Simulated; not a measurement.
The system is CuO2.

```
Cu O
1.0
     1.41261   -5.21075    0.00000
     1.41261    5.21075    0.00000
     0.00000    0.00000    4.34342
Cu O
2 4
Cartesian
  1.4126 3.4677 3.2576
  1.4126 -3.4677 1.0859
  1.4126 -3.0115 3.2576
  1.4126 3.0115 1.0859
  1.4126 -0.5366 3.2576
  1.4126 0.5366 1.0859
```

The cell comes from a database or a generator and needn't be the stable form of this composition.

| Property | Result |
| --- | --- |
| Program | unnamed code |
| Task | relaxation of cell and atoms |
| Functional | PBEsol |
| Potentials or basis | built-in PAW |
| Cutoff | 420 eV (not typed: the program's choice for these potentials) |
| k mesh | 10 × 10 × 6 |
| Occupations | fermi-dirac, width 0.05 eV |
| Spin | no spin polarisation |
| Hubbard terms | Cu d U = 1 eV |

At the start: volume 10.66 Å³/atom.

**Question.** Where does the relaxation end?

**Answer.** It ends after 18 steps and the volume is 9.37 Å³/atom (-12.0 %); space group Cmcm (No. 63, to 0.05 Å).

The path:
```tsv
step	energy change (eV)	largest force (eV/Å)	volume (Å³)
1	0.0000	0.5036	63.94
2	-0.1313	0.2745	60.15
3	-0.1811	0.2154	55.83
4	-0.1824	0.1124	57.81
5	-0.1872	0.0718	57.44
6	-0.1889	0.0171	57.31
7	-0.1896	0.0140	57.21
8	-0.1897	0.0018	57.20
9	-0.1681	0.0029	57.20
10	-0.1746	0.0153	56.40
11	-0.1745	0.0092	56.42
12	-0.1744	0.0005	56.44
13	-0.1702	0.0008	56.44
14	-0.1712	0.0058	56.29
15	-0.1713	0.0028	56.27
16	-0.1704	0.0029	56.27
17	-0.1706	0.0001	56.24
18	-0.1704	0.0001	56.24
```

Final structure:
```
CELL_PARAMETERS angstrom
1.40537 -4.83296 0.00000
1.40537 4.83296 0.00000
0.00000 0.00000 4.13993
ATOMIC_POSITIONS crystal
Cu 0.15822 0.84178 0.75000
Cu 0.84178 0.15822 0.25000
O 0.78846 0.21154 0.75000
O 0.21154 0.78846 0.25000
O 0.53128 0.46872 0.75000
O 0.46872 0.53128 0.25000
```

Caveat: the plane-wave basis is chosen anew once the cell has moved, so the energies of steps on either side of that aren't comparable; the pressure holds a Pulay correction of +1.0 GPa for the finite cutoff; the run has no spin polarisation; U without spin polarisation on a metal has little footing; the PAW data sets come from PBE, with cores solved anew for the run's functional, which leaves a small shift of forces and pressure.

Cost: the PBEsol+U cell relaxation behind this (6 atoms in its input) took 10 min (wall time) on 2 threads of AMD EPYC 7571, with a peak memory of 0.76 GiB. Command: `dft run input.yaml --threads 2 --pin off --max-ram 5632MiB --backend cpu --events-out ev --progress --plain --runs-dir out`. The host was shared, so the time is rough. The program was a development build.
